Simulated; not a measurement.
# GePt2: what a guessed cell relaxes into, part 2 of 3

The task: take a trial cell of GePt2 to zero force and stress.

DFT PBE, scalar-relativistic, plane waves, PAW.

**3. A loose first relaxation**

input.yaml reads:

```yaml
crystal:
  lattice:
    - [6.74398707, 0.0, 0.0]
    - [-3.37199354, 5.84046413, 0.0]
    - [0.0, 0.0, 3.5409627]
  atoms:
    - { symbol: Ge, position: [0.66666667, 0.33333333, 0.0] }
    - { symbol: Ge, position: [0.33333333, 0.66666667, 0.0] }
    - { symbol: Ge, position: [0.0, 0.0, 0.5] }
    - { symbol: Pt, position: [0.62181239, 0.0, 0.5] }
    - { symbol: Pt, position: [0.37818761, 0.37818761, 0.5] }
    - { symbol: Pt, position: [0.0, 0.62181239, 0.5] }
    - { symbol: Pt, position: [0.0, 0.2830725, 0.0] }
    - { symbol: Pt, position: [0.7169275, 0.7169275, 0.0] }
    - { symbol: Pt, position: [0.2830725, 0.0, 0.0] }
basis:
  ecutwfc: 420
kpoints:
  mp_grid: { grid: [3, 3, 6] }
hamiltonian:
  xc: pbe
scf:
  occupations: { method: gaussian, width: 0.1 }
  lower_state_search: "off"
output:
  forces: true
  stress: true
  eigenvalues: true
relax:
  adjacent_minimum: "off"
  f_tol: 0.04
  max_steps: 70
  cell: { stress_tol: 0.4 }
```

Launch:

```
dft run input.yaml --threads 1 --pin off --max-ram 2560MiB --backend cpu --events-out ev --progress --plain --runs-dir out
```

Standard output:

```text
Warning: RAYON_NUM_THREADS=1 ignored (pool sized by the plan → 1); use --threads N
Engine: dft, x86_64-unknown-linux-gnu
Pseudopotentials: kind: paw
Pseudopotential: Ge, paw, valence charge 14, recommended cutoff 420 eV (normal), Ge.paw
Pseudopotential: Pt, paw, valence charge 18, recommended cutoff 420 eV (normal), Pt.paw
Functional definition: PBE
  parameter kappa = 0.804
  parameter beta = 0.06672455060314922
  exchange = pbe_x(kappa = kappa, mu = beta*pi^2/3)
  correlation = pbe_c(beta = beta)
Crystal: 9 atoms, lattice volume = 139.471 Å³
Basis set: ecut = 420 eV, 2723 PW (Γ), exchange–correlation on 96×96×48 points (8 copies of the dense FFT grid, shifted against one another)
Bands: 90, of which v1, the nominal top of the filled ones, is band 75 counted from 1 (74 counted from 0)
Symmetry: 12 space group operations
Space group: P-62m (ITA 189), of the structure as read, at distance tolerance 5.2e-5 Å
k-points: 12 of 54 (time reversal used)
Non-local potential: Ge, projectors of the file, l = 0: 2, l = 1: 2, l = 2: 3, l = 3: 1
Non-local potential: Pt, projectors of the file, l = 0: 3, l = 1: 2, l = 2: 2, l = 3: 1
PAW form: soft (Blöchl's): semilocal exchange-correlation on the pseudo side does not see the compensation charge
PAW one-centre angular grid: Ge, 590 points (default); XC on 64 Gauss nodes
PAW one-centre angular grid: Pt, 590 points (default); XC on 64 Gauss nodes
Initial density: superposition of atomic densities (neutral atoms: chi_scale 0, normalization atom), corrected by the library's trained network
Initial wavefunctions: pseudopotential atomic-orbital guess
Functional: x = pbe(κ = 0.804, μ = 0.2195149727645171), c = pbe(β = 0.06672455060314922)
SCF iter   1: F=—  HF=-88026.145385 eV  |F-HF|=—  |Δ(HF+E_count)|=         —  Δρ=6.17e-3  dr2=3.22e-2  ethr=1.77e-3  ⟨swp⟩=5.3  Hψ=3579  notcnv=0  defer=26
preconditioner: auto → Kerker (q_TF=auto, 2.762 Å⁻¹)  [metal: Δε(μ)=0.070 eV  Ē_g=14.944 eV  σ=0.100 eV  W_gap=0.34  n_scr=44 (ndim 8)  ℏωp=31.8 eV  f_vac=0.000  D(μ)=1.98/eV (n_scr^D=6)]
SCF iter   2: F=—  HF=-88026.146626 eV  |F-HF|=—  |Δ(HF+E_count)|=   1.24e-3  Δρ=3.37e-3  dr2=1.12e-2  ethr=2.14e-5  ⟨swp⟩=2.0  Hψ=1500  notcnv=0  defer=26
preconditioner: auto → Resta (q_TF=auto, 2.762 Å⁻¹)  ε∞=5.5  [insulator: Δε(μ)=0.331 eV  Ē_g=14.942 eV  σ=0.100 eV  W_gap=0.51  n_scr=44 (ndim 8)  ℏωp=31.8 eV  f_vac=0.000  D(μ)=2.00/eV (n_scr^D=6)  ε∞_Penn≈5.5]
SCF iter   3: F=—  HF=-88026.144867 eV  |F-HF|=—  |Δ(HF+E_count)|=   1.76e-3  Δρ=4.98e-4  dr2=4.01e-4  ethr=7.45e-6  ⟨swp⟩=2.0  Hψ=1427  notcnv=0  defer=26
SCF iter   4: F=—  HF=-88026.144813 eV  |F-HF|=—  |Δ(HF+E_count)|=   5.46e-5  Δρ=1.52e-4  dr2=2.72e-5  ethr=2.68e-7  ⟨swp⟩=2.1  Hψ=1536  notcnv=0  defer=26
SCF iter   5: F=—  HF=-88026.144823 eV  |F-HF|=—  |Δ(HF+E_count)|=   1.01e-5  Δρ=5.12e-5  dr2=2.80e-6  ethr=1.82e-8  ⟨swp⟩=2.0  Hψ=1575  notcnv=0  defer=26
SCF iter   6: F=—  HF=-88026.144821 eV  |F-HF|=—  |Δ(HF+E_count)|=   1.93e-6  Δρ=1.63e-5  dr2=3.24e-7  ethr=1.87e-9  ⟨swp⟩=2.0  Hψ=1513  notcnv=0  defer=26
SCF iter   7: F=-88026.144821 eV  HF=-88026.144821 eV  |F-HF|=4.53e-9  |Δ(HF+E_count)|=   3.03e-9  Δρ=4.39e-6  dr2=2.25e-8  ethr=6.67e-11  ⟨swp⟩=8.8  Hψ=4109  notcnv=0
SCF 1 converged in 7 iterations: F = -88026.144821 eV  dr2 = 2.25e-8
relax step   1: F+E_penalty+E_count = -88026.14482103 eV  Δ(F+E_penalty+E_count) = +0.000e0 eV  max|allowed force component| = 3.946e-2 eV/Å  Δτ_max = 0.0000 Å  P = +4.708 GPa  Ω = 139.471 Å³  (7 SCF iters, dr2 threshold 1.00e-7 eV, accepted)
Crystal: 9 atoms, lattice volume = 145.543 Å³
Basis set: ecut = 420 eV, 2831 PW (Γ), exchange–correlation on 96×96×48 points (8 copies of the dense FFT grid, shifted against one another)
Initial density: handed on by an earlier stage of this run
Initial wavefunctions: those handed on with the density
iter 1 solved again at ethr=2.62e-5 eV; its pass at ethr=3.10e-3 eV (dr2=3.93e-2 eV) is discarded
SCF iter   1: F=—  HF=-88026.181353 eV  |F-HF|=—  |Δ(HF+E_count)|=         —  Δρ=4.95e-3  dr2=4.12e-2  ethr=2.62e-5  ⟨swp⟩=1.3  Hψ=4451  notcnv=0
preconditioner: auto → Resta (q_TF=auto, 2.742 Å⁻¹)  ε∞=5.5  [insulator: Δε(μ)=0.394 eV  Ē_g=14.585 eV  σ=0.100 eV  W_gap=0.76  n_scr=44 (ndim 8)  ℏωp=31.1 eV  f_vac=0.000  D(μ)=2.14/eV (n_scr^D=6)  ε∞_Penn≈5.5]
SCF iter   2: F=—  HF=-88026.174492 eV  |F-HF|=—  |Δ(HF+E_count)|=   6.86e-3  Δρ=2.64e-3  dr2=1.13e-2  ethr=2.62e-5  ⟨swp⟩=1.0  Hψ=1080  notcnv=0
SCF iter   3: F=—  HF=-88026.172074 eV  |F-HF|=—  |Δ(HF+E_count)|=   2.42e-3  Δρ=5.29e-4  dr2=3.80e-4  ethr=7.54e-6  ⟨swp⟩=2.0  Hψ=1468  notcnv=0
SCF iter   4: F=—  HF=-88026.171834 eV  |F-HF|=—  |Δ(HF+E_count)|=   2.40e-4  Δρ=1.56e-4  dr2=3.20e-5  ethr=2.54e-7  ⟨swp⟩=2.0  Hψ=1677  notcnv=0
SCF iter   5: F=—  HF=-88026.171824 eV  |F-HF|=—  |Δ(HF+E_count)|=   1.04e-5  Δρ=4.42e-5  dr2=2.48e-6  ethr=2.14e-8  ⟨swp⟩=2.2  Hψ=1734  notcnv=0
SCF iter   6: F=-88026.171824 eV  HF=-88026.171824 eV  |F-HF|=1.60e-8  |Δ(HF+E_count)|=   2.20e-7  Δρ=8.34e-6  dr2=7.18e-8  ethr=6.00e-10  ⟨swp⟩=5.8  Hψ=4150  notcnv=0
SCF 2 converged in 6 iterations: F = -88026.171824 eV  dr2 = 7.18e-8
relax step   2: F+E_penalty+E_count = -88026.17182415 eV  Δ(F+E_penalty+E_count) = -2.700e-2 eV  max|allowed force component| = 8.477e-2 eV/Å  Δτ_max = 0.0251 Å  P = -3.588 GPa  Ω = 145.543 Å³  energy of the carried Pulay correction = -2.605e-3 eV  (6 SCF iters, dr2 threshold 9.00e-7 eV, accepted)
Crystal: 9 atoms, lattice volume = 142.673 Å³
Basis set: ecut = 420 eV, 2771 PW (Γ), exchange–correlation on 96×96×48 points (8 copies of the dense FFT grid, shifted against one another)
iter 1 solved again at ethr=8.27e-6 eV; its pass at ethr=3.10e-3 eV (dr2=1.24e-2 eV) is discarded
SCF iter   1: F=—  HF=-88026.213934 eV  |F-HF|=—  |Δ(HF+E_count)|=         —  Δρ=2.99e-3  dr2=1.23e-2  ethr=8.27e-6  ⟨swp⟩=1.9  Hψ=5133  notcnv=0
preconditioner: auto → Kerker (q_TF=auto, 2.751 Å⁻¹)  [metal: Δε(μ)=0.072 eV  Ē_g=14.754 eV  σ=0.100 eV  W_gap=0.35  n_scr=44 (ndim 8)  ℏωp=31.4 eV  f_vac=0.000  D(μ)=1.97/eV (n_scr^D=6)]
SCF iter   2: F=—  HF=-88026.212043 eV  |F-HF|=—  |Δ(HF+E_count)|=   1.89e-3  Δρ=1.67e-3  dr2=3.90e-3  ethr=8.22e-6  ⟨swp⟩=1.0  Hψ=1080  notcnv=0
preconditioner: auto → Resta (q_TF=auto, 2.751 Å⁻¹)  ε∞=5.5  [insulator: Δε(μ)=0.348 eV  Ē_g=14.747 eV  σ=0.100 eV  W_gap=0.50  n_scr=44 (ndim 8)  ℏωp=31.4 eV  f_vac=0.000  D(μ)=1.99/eV (n_scr^D=6)  ε∞_Penn≈5.5]
SCF iter   3: F=—  HF=-88026.211211 eV  |F-HF|=—  |Δ(HF+E_count)|=   8.32e-4  Δρ=3.13e-4  dr2=1.37e-4  ethr=2.60e-6  ⟨swp⟩=2.0  Hψ=1453  notcnv=0
SCF iter   4: F=—  HF=-88026.211134 eV  |F-HF|=—  |Δ(HF+E_count)|=   7.70e-5  Δρ=1.03e-4  dr2=9.91e-6  ethr=9.14e-8  ⟨swp⟩=2.0  Hψ=1672  notcnv=0
iter 5 did not close the SCF: its close was put off for the readings that it lacked (scf_convergence_deferred on its scf_iter line)
SCF iter   5: F=-88026.211131 eV  HF=-88026.211131 eV  |F-HF|=1.04e-7  |Δ(HF+E_count)|=   2.40e-6  Δρ=3.47e-5  dr2=8.98e-7  ethr=6.60e-9  ⟨swp⟩=2.2  Hψ=1533  notcnv=0
SCF iter   6: F=-88026.211131 eV  HF=-88026.211131 eV  |F-HF|=7.73e-9  |Δ(HF+E_count)|=   2.89e-7  Δρ=5.42e-6  dr2=2.99e-8  ethr=5.98e-10  ⟨swp⟩=2.4  Hψ=3746  notcnv=0
SCF 3 converged in 6 iterations: F = -88026.211131 eV  dr2 = 2.99e-8
relax step   3: F+E_penalty+E_count = -88026.21113148 eV  Δ(F+E_penalty+E_count) = -3.931e-2 eV  max|allowed force component| = 4.380e-2 eV/Å  Δτ_max = 0.0147 Å  P = -0.228 GPa  Ω = 142.673 Å³  energy of the carried Pulay correction = -1.455e-3 eV  (6 SCF iters, dr2 threshold 9.00e-7 eV, accepted)
Crystal: 9 atoms, lattice volume = 142.551 Å³
iter 1 solved again at ethr=3.43e-8 eV; its pass at ethr=3.10e-3 eV (dr2=5.15e-5 eV) is discarded
SCF iter   1: F=—  HF=-88026.211680 eV  |F-HF|=—  |Δ(HF+E_count)|=         —  Δρ=2.72e-4  dr2=5.81e-5  ethr=3.43e-8  ⟨swp⟩=2.2  Hψ=4037  notcnv=0
preconditioner: auto → Resta (q_TF=auto, 2.752 Å⁻¹)  ε∞=5.5  [insulator: Δε(μ)=0.349 eV  Ē_g=14.751 eV  σ=0.100 eV  W_gap=0.51  n_scr=44 (ndim 8)  ℏωp=31.4 eV  f_vac=0.000  D(μ)=2.00/eV (n_scr^D=6)  ε∞_Penn≈5.5]
SCF iter   2: F=—  HF=-88026.211654 eV  |F-HF|=—  |Δ(HF+E_count)|=   2.58e-5  Δρ=1.44e-4  dr2=1.42e-5  ethr=3.43e-8  ⟨swp⟩=1.0  Hψ=1080  notcnv=0
SCF iter   3: F=—  HF=-88026.211652 eV  |F-HF|=—  |Δ(HF+E_count)|=   2.40e-6  Δρ=2.39e-5  dr2=7.13e-7  ethr=9.45e-9  ⟨swp⟩=2.9  Hψ=1849  notcnv=0
iter 4 did not close the SCF: its close was put off for the readings that it lacked (scf_convergence_deferred on its scf_iter line)
SCF iter   4: F=-88026.211651 eV  HF=-88026.211651 eV  |F-HF|=2.98e-8  |Δ(HF+E_count)|=   3.18e-7  Δρ=6.15e-6  dr2=4.30e-8  ethr=4.75e-10  ⟨swp⟩=2.0  Hψ=1656  notcnv=0
iter 5 did not close the SCF: its close was put off for the readings that it lacked (scf_convergence_deferred on its scf_iter line)
SCF iter   5: F=-88026.211651 eV  HF=-88026.211651 eV  |F-HF|=9.17e-10  |Δ(HF+E_count)|=   1.39e-8  Δρ=2.54e-6  dr2=4.60e-9  ethr=2.87e-11  ⟨swp⟩=2.0  Hψ=1467  notcnv=0
SCF iter   6: F=-88026.211651 eV  HF=-88026.211651 eV  |F-HF|=2.91e-11  |Δ(HF+E_count)|=  1.60e-10  Δρ=3.16e-7  dr2=1.11e-10  ethr=3.06e-12  ⟨swp⟩=1.2  Hψ=2764  notcnv=0
SCF 4 converged in 6 iterations: F = -88026.211651 eV  dr2 = 1.11e-10
relax step   4: F+E_penalty+E_count = -88026.21165144 eV  Δ(F+E_penalty+E_count) = -5.200e-4 eV  max|allowed force component| = 3.196e-2 eV/Å  Δτ_max = 0.0019 Å  P = -0.022 GPa  Ω = 142.551 Å³  energy of the carried Pulay correction = -1.404e-3 eV  (6 SCF iters, dr2 threshold 1.20e-7 eV, accepted)
Initial wavefunctions: pseudopotential atomic-orbital guess (no wavefunctions were taken with the density)
iter 1 solved again at ethr=8.97e-8 eV; its pass at ethr=3.10e-3 eV (dr2=1.35e-4 eV) is discarded
SCF iter   1: F=—  HF=-88026.211062 eV  |F-HF|=—  |Δ(HF+E_count)|=         —  Δρ=7.04e-4  dr2=1.61e-5  ethr=8.97e-8  ⟨swp⟩=3.0  Hψ=6098  notcnv=0
preconditioner: auto → Resta (q_TF=auto, 2.752 Å⁻¹)  ε∞=5.5  [insulator: Δε(μ)=0.349 eV  Ē_g=14.750 eV  σ=0.100 eV  W_gap=0.51  n_scr=44 (ndim 8)  ℏωp=31.4 eV  f_vac=0.000  D(μ)=2.00/eV (n_scr^D=6)  ε∞_Penn≈5.5]
SCF iter   2: F=—  HF=-88026.212512 eV  |F-HF|=—  |Δ(HF+E_count)|=   1.45e-3  Δρ=3.57e-4  dr2=4.13e-6  ethr=1.07e-8  ⟨swp⟩=1.0  Hψ=1080  notcnv=0
SCF iter   3: F=—  HF=-88026.213020 eV  |F-HF|=—  |Δ(HF+E_count)|=   5.08e-4  Δρ=5.89e-6  dr2=1.53e-8  ethr=2.75e-9  ⟨swp⟩=1.0  Hψ=1080  notcnv=0
iter 4 did not close the SCF: its close was put off for the readings that it lacked (scf_convergence_deferred on its scf_iter line)
SCF iter   4: F=-88026.213020 eV  HF=-88026.213020 eV  |F-HF|=1.35e-9  |Δ(HF+E_count)|=   2.35e-8  Δρ=1.74e-6  dr2=1.66e-9  ethr=1.02e-11  ⟨swp⟩=2.0  Hψ=1740  notcnv=0
iter 5 did not close the SCF: its close was put off for the readings that it lacked (scf_convergence_deferred on its scf_iter line)
SCF iter   5: F=-88026.213020 eV  HF=-88026.213020 eV  |F-HF|=2.91e-11  |Δ(HF+E_count)|=   1.80e-9  Δρ=3.41e-7  dr2=8.39e-11  ethr=1.11e-12  ⟨swp⟩=2.1  Hψ=1723  notcnv=0
SCF iter   6: F=-88026.213020 eV  HF=-88026.213020 eV  |F-HF|=1.46e-11  |Δ(HF+E_count)|=  1.46e-11  Δρ=8.55e-8  dr2=6.11e-12  ethr=1.00e-12  ⟨swp⟩=2.1  Hψ=2376  notcnv=0
SCF 5 converged in 6 iterations: F = -88026.213020 eV  dr2 = 6.11e-12
relax step   5: F+E_penalty+E_count = -88026.21301975 eV  Δ(F+E_penalty+E_count) = -1.368e-3 eV  max|allowed force component| = 3.204e-2 eV/Å  Δτ_max = 0.0000 Å  P = -0.029 GPa  Ω = 142.551 Å³  stress off target by 1.26e-1 GPa  SCF on the basis re-selected at this cell (its energy is not comparable with the rows above)  (6 SCF iters)
basis re-selected at this cell: Δ(F+E_penalty+E_count) = -1.368e-3 eV, ΔP = -0.007 GPa vs the last step (what re-selecting the basis moved, of the pressure what is left beyond the Pulay correction that the steps carried, after the strain that the cell walked since its last selection, with what the two solves' SCF thresholds leave and, on support functions, any second-order correction that the steps lacked; it is no measure of the basis error at this ecutwfc). This SCF's stress stands 1.26e-1 GPa from its target on what of the cell is left free (relax.cell.stress_tol is 4.00e-1 GPa) and its largest allowed force component is 3.20e-2 eV/Å (relax.f_tol is 4.00e-2 eV/Å): within both
SCF converged after 6 iterations
Free energy (F): -88026.213020 eV
Harris-Foulkes:  -88026.213020 eV  (|F-HF|=1.46e-11)
Internal energy: -88026.203030 eV  (E = F + TS)
E sigma→0 (E₀):  -88026.208025 eV
Entropy (-TS):   -0.009990 eV (-1.110 meV/atom)
Fermi energy:    19.283531 eV
--- Per-component energies (eV) ---
  E_band       = -1217.666898
  E_kinetic    = 4169.568923
  E_local      = -15596.866019  (includes V_loc(G=0)·N_el)
  E_nonlocal   = 2461.808535
  E_hartree    = 6221.001235
  E_xc         = -1799.054835
  E_vxc        = -2013.541480  (∫ρ·V_xc dr)
  E_paw        = -62791.113964  (= ΣΔE_a)
  E_vpaw       = -2680.641553  (= ΣTr[D̂ρ^β])
  E_aug_tail   = 0.002214  (compensation charges beyond the density's cutoff)
  E_ewald      = -20691.549119
  E_smearing   = -0.009990  (= −TS)
  E_closure    = 0.000000  (closes the sum)
  Σ components = -88026.213020   (vs F -88026.213020, Δ=0.00e0)
--- Forces (eV/Å), atoms counted from 1 ---
  atom   1  Ge    -0.00000000     0.00000000    -0.00000000
  atom   2  Ge    -0.00000000     0.00000000    -0.00000000
  atom   3  Ge     0.00000000    -0.00000000     0.00000000
  atom   4  Pt     0.02143195     0.00000000     0.00000000
  atom   5  Pt    -0.01071597    -0.01856061    -0.00000000
  atom   6  Pt    -0.01071597     0.01856061     0.00000000
  atom   7  Pt    -0.01602026     0.02774790     0.00000000
  atom   8  Pt    -0.01602026    -0.02774790    -0.00000000
  atom   9  Pt     0.03204051     0.00000000     0.00000000
  max |Σ_I F_I| component: 7.40e-17 eV/Å
--- Stress (GPa, compression-positive) ---
       -0.107152       0.000000       0.000000
        0.000000      -0.107152       0.000000
        0.000000       0.000000       0.126353
  P = ⅓ Tr σ = -0.0293 GPa (-0.293 kbar)
--- Band table (eV; the first three rows and the last of 12) ---
  k-point 0: bands = ["-79.2149", "-79.2145", "-79.2145", "-78.8171", "-78.8171", "-78.8171", "-33.5742", "-33.5742", "-33.5741", "-33.5421", "-33.5189", "-33.5189", "-33.3591", "-33.3426", "-33.3426", "-33.1452", "-33.1452", "-33.1379", "-33.0623", "-33.0623", "-33.0471", "-33.0111", "-33.0111", "-33.0081", "-5.7087", "-5.6923", "-5.6923", "-5.6818", "-5.6774", "-5.6692", "-5.6692", "-5.6465", "-5.6465", "-5.6451", "-5.6451", "-5.6259", "-5.6259", "-5.6196", "-5.6196", "7.0134", "9.0929", "9.4040", "12.7648", "12.7648", "12.8460", "12.8460", "13.8630", "13.8630", "14.0599", "14.1071", "14.3118", "15.0910", "15.0910", "15.3194", "15.3194", "15.5533", "15.5533", "16.0011", "16.0825", "16.0825", "16.2462", "16.2462", "16.5548", "16.5548", "16.7790", "16.8531", "17.2897", "17.2897", "17.6517", "17.6958", "17.6958", "17.7576", "17.9756", "17.9756", "18.2052", "18.4261", "20.0831", "21.1871", "24.2341", "24.2545", "24.2545", "24.4270", "24.8314", "25.1171", "25.1171", "26.0105", "27.0718", "27.8750", "27.8750", "28.3283"]
  k-point 1: bands = ["-79.2148", "-79.2144", "-79.2144", "-78.8171", "-78.8171", "-78.8170", "-33.5744", "-33.5744", "-33.5715", "-33.5385", "-33.5192", "-33.5192", "-33.3596", "-33.3534", "-33.3534", "-33.1415", "-33.1415", "-33.1410", "-33.0628", "-33.0628", "-33.0548", "-33.0102", "-33.0094", "-33.0094", "-5.7023", "-5.6940", "-5.6940", "-5.6764", "-5.6720", "-5.6690", "-5.6690", "-5.6478", "-5.6478", "-5.6473", "-5.6473", "-5.6254", "-5.6254", "-5.6197", "-5.6197", "7.3596", "9.2629", "9.5192", "13.0231", "13.0231", "13.0595", "13.0595", "13.7570", "13.7570", "13.8784", "14.0946", "14.2758", "14.8853", "14.8853", "14.9940", "14.9940", "15.5687", "15.5687", "15.6652", "15.7922", "15.7922", "16.3962", "16.7473", "16.8882", "16.8882", "16.9772", "16.9772", "17.3513", "17.3513", "17.4355", "17.5811", "17.8952", "17.8952", "18.1828", "18.1828", "18.5594", "18.8625", "18.9019", "20.9122", "22.6413", "23.7486", "24.1156", "24.1156", "25.4379", "25.4379", "26.0132", "26.0132", "26.4934", "26.4934", "26.7969", "28.6155"]
  k-point 2: bands = ["-79.2146", "-79.2143", "-79.2143", "-78.8170", "-78.8169", "-78.8169", "-33.5755", "-33.5755", "-33.5661", "-33.5310", "-33.5191", "-33.5191", "-33.3736", "-33.3736", "-33.3604", "-33.1473", "-33.1359", "-33.1359", "-33.0706", "-33.0638", "-33.0638", "-33.0145", "-33.0058", "-33.0058", "-5.6973", "-5.6973", "-5.6896", "-5.6686", "-5.6686", "-5.6655", "-5.6613", "-5.6522", "-5.6522", "-5.6497", "-5.6497", "-5.6244", "-5.6244", "-5.6199", "-5.6199", "8.3006", "9.6003", "9.7747", "13.1847", "13.1847", "13.3527", "13.3948", "13.3948", "13.5368", "13.6039", "13.6039", "14.2198", "14.7611", "14.7611", "15.0766", "15.1139", "15.1139", "15.4645", "15.4645", "15.7936", "16.2147", "16.2147", "16.5150", "16.8803", "17.2307", "17.2307", "17.5129", "17.5129", "17.5163", "17.6569", "17.6569", "17.6681", "18.3576", "18.3576", "18.6259", "18.6259", "19.5900", "19.7221", "20.6349", "21.2690", "22.6531", "22.6531", "22.8370", "22.8370", "23.5362", "25.0147", "25.0147", "26.6889", "26.6889", "26.8090", "28.6870"]
  k-point 11: bands = ["-79.2145", "-79.2142", "-79.2142", "-78.8169", "-78.8169", "-78.8169", "-33.5757", "-33.5757", "-33.5624", "-33.5327", "-33.5173", "-33.5173", "-33.3868", "-33.3705", "-33.3705", "-33.1460", "-33.1460", "-33.1247", "-33.0716", "-33.0676", "-33.0676", "-33.0113", "-33.0069", "-33.0069", "-5.6989", "-5.6989", "-5.6833", "-5.6682", "-5.6682", "-5.6579", "-5.6579", "-5.6542", "-5.6527", "-5.6527", "-5.6512", "-5.6248", "-5.6219", "-5.6219", "-5.6192", "9.3934", "9.5933", "9.5933", "11.9943", "12.6454", "12.6454", "13.8961", "13.8961", "14.2632", "14.3589", "14.3897", "14.3897", "14.5540", "14.8404", "14.8404", "15.3541", "15.3795", "15.3795", "15.7865", "15.8623", "15.8623", "15.9940", "15.9940", "16.4757", "17.3749", "17.3869", "17.3869", "17.4420", "17.4420", "17.4882", "17.8372", "18.0360", "18.0360", "18.0410", "18.0410", "18.0943", "20.8384", "20.8384", "21.0426", "21.1803", "21.6700", "21.6700", "23.7865", "24.2875", "24.2875", "24.9220", "24.9220", "25.3847", "25.4876", "25.4876", "26.2902"]
--- Relaxed structure (4 steps of the walk, 4 accepted, 1 SCFs on fresh bases) ---
  F+E_penalty+E_count = -88026.21301975 eV   max|allowed force component| = 3.204e-2 eV/Å   (the final SCF, on the basis selected at the relaxed cell)
  cell:  # Å, volume = 142.5514 Å³
    - [6.871918962171735, 2.9415123524623612e-9, 4.38295269052827e-34]
    - [-3.4359594836332916, 5.951256392517961, 1.1308516504461443e-35]
    - [2.301290293384024e-34, 1.3972119638403004e-34, 3.485659067034848]
  atoms:
    - { symbol: Ge, position: [0.6666666666666666, 0.33333333333333337, 1.0691058840368783e-50] }
    - { symbol: Ge, position: [0.3333333333333333, 0.6666666666666666, 0.0] }
    - { symbol: Ge, position: [7.626588683071174e-20, 1.0966090561804121e-19, 0.5] }
    - { symbol: Pt, position: [0.6267752254959945, -1.4234573760270576e-19, 0.5] }
    - { symbol: Pt, position: [0.3732247745040054, 0.37322477450400543, 0.5] }
    - { symbol: Pt, position: [-2.2613559720073598e-35, 0.6267752254959946, 0.5] }
    - { symbol: Pt, position: [-2.7755575615628914e-17, 0.2892685258983461, 5.178481625803629e-51] }
    - { symbol: Pt, position: [0.7107314741016539, 0.710731474101654, 1.0691058840368783e-50] }
    - { symbol: Pt, position: [0.2892685258983461, -8.106623327082266e-20, -5.345529420184391e-51] }
```

Wall time 76 s (1 thread of Intel Xeon at 2.70GHz, shared host); peak memory 0.48 GiB.

Relaxation path:

```csv
step,E - E(step 1) (eV/cell),largest force component (eV/Å),pressure (GPa),volume (Å³)
1,0.0000,0.0395,4.71,139.47
2,-0.0270,0.0848,-3.59,145.54
3,-0.0663,0.0438,-0.23,142.67
4,-0.0668,0.0320,-0.02,142.55
5,-0.0682,0.0320,-0.03,142.55
```

Step 1 is the start. Step 5 repeats the geometry before it on a plane-wave basis chosen anew for that cell, so its energy need not be comparable with the rows above.

|  | before | after | change |
| --- | --- | --- | --- |
| a (Å) | 6.744 | 6.872 | +1.9 % |
| b (Å) | 6.744 | 6.872 | +1.9 % |
| c (Å) | 3.541 | 3.486 | -1.6 % |
| volume (Å³/atom) | 15.50 | 15.84 | +2.2 % |
| shortest distance (Å) | 2.435 | 2.456 | +0.9 % |
| space group (0.01 Å) | P-62m | P-62m | same |

Forces and stress were held to the start's 12 operations: a distortion of lower symmetry was not tested.

(Part 2 of 3 ends here.)
